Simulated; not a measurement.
Crystal: CrBr2.

```
CELL_PARAMETERS angstrom
3.74467 -1.83106 0.00000
3.74467 1.83106 0.00000
-0.72685 0.00000 6.46595
ATOMIC_POSITIONS crystal
Br 0.35423 0.35423 0.76677
Br 0.64577 0.64577 0.23323
Cr 0.00000 0.00000 0.00000
```

The cell is a database's computed one.

* Program: an electronic-structure code
* Task: relaxation of cell and atoms
* Functional: RPBE
* Potentials or basis: built-in PAW
* Cutoff: 420 eV (not typed: the program's choice for these potentials)
* k mesh: 8 × 8 × 4
* Occupations: fermi-dirac, width 0.05 eV
* Spin: collinear spin, ferromagnetic start
* Starting moments: [0.0, 0.0, 3.0] μB

At the start: volume 29.56 Å³/atom.

Question: Where does the relaxation end?

Answer: It ends after 25 steps and the volume is 47.06 Å³/atom (+59.2 %); space group C2/m (No. 12, to 0.05 Å); moment 4.00 μB per cell.

The path:
| step | energy change (eV) | largest force (eV/Å) | volume (Å³) |
| --- | --- | --- | --- |
| 1 | 0.0000 | 0.0157 | 88.67 |
| 2 | -0.0500 | 0.1451 | 98.68 |
| 3 | -0.0710 | 0.1021 | 103.74 |
| 4 | -0.0769 | 0.0544 | 106.80 |
| 5 | -0.0782 | 0.0061 | 106.98 |
| 6 | -0.0782 | 0.0025 | 107.28 |
| 7 | -0.0904 | 0.0021 | 107.28 |
| 8 | -0.0957 | 0.0083 | 110.66 |
| 9 | -0.1018 | 0.0260 | 118.05 |
| 10 | -0.1008 | 0.0223 | 124.10 |
| 11 | -0.1027 | 0.0036 | 122.17 |
| 12 | -0.1028 | 0.0149 | 122.27 |
| 13 | -0.1029 | 0.0004 | 121.82 |
| 14 | -0.1029 | 0.0005 | 122.17 |
| 15 | -0.1080 | 0.0005 | 122.17 |
| 16 | -0.1097 | 0.0118 | 125.48 |
| 17 | -0.1114 | 0.0238 | 133.02 |
| 18 | -0.1103 | 0.0206 | 138.37 |
| 19 | -0.1115 | 0.0006 | 136.14 |
| 20 | -0.1150 | 0.0008 | 136.14 |
| 21 | -0.1157 | 0.0146 | 137.00 |
| 22 | -0.1169 | 0.0288 | 140.02 |
| 23 | -0.1165 | 0.0161 | 143.41 |
| 24 | -0.1173 | 0.0069 | 141.17 |
| 25 | -0.1183 | 0.0070 | 141.17 |

Final structure:
```yaml
crystal:
  lattice:
    - [5.17293, -1.83141, 0.04852]
    - [5.17293, 1.83141, 0.04852]
    - [-0.92030, 0.00000, 7.44179]
  atoms:
    - { symbol: Br, position: [0.40095, 0.40095, 0.79452] }
    - { symbol: Br, position: [0.59905, 0.59905, 0.20548] }
    - { symbol: Cr, position: [0.00000, 0.00000, 0.00000] }
```

Caveat: the volume moved by over 15 %; the plane-wave basis is chosen anew once the cell has moved, so the energies of steps on either side of that aren't comparable; this functional lacks dispersion, which binds the layers, so the pressure and a relaxed spacing across them are unreliable, and here the layers came unbound; the PAW data sets come from PBE, with cores solved anew for the run's functional, which leaves a small shift of forces and pressure.

The RPBE cell relaxation behind this (3 atoms in its input) needed 2.1 min on 2 threads of Intel Xeon 6975P-C (Granite Rapids), with a peak memory of 0.75 GiB. Launch command: `dft run input.yaml --threads 2 --pin off --max-ram 5632MiB --backend cpu --events-out ev --progress --plain --runs-dir out`. The host was shared with other jobs. The program was a development build.
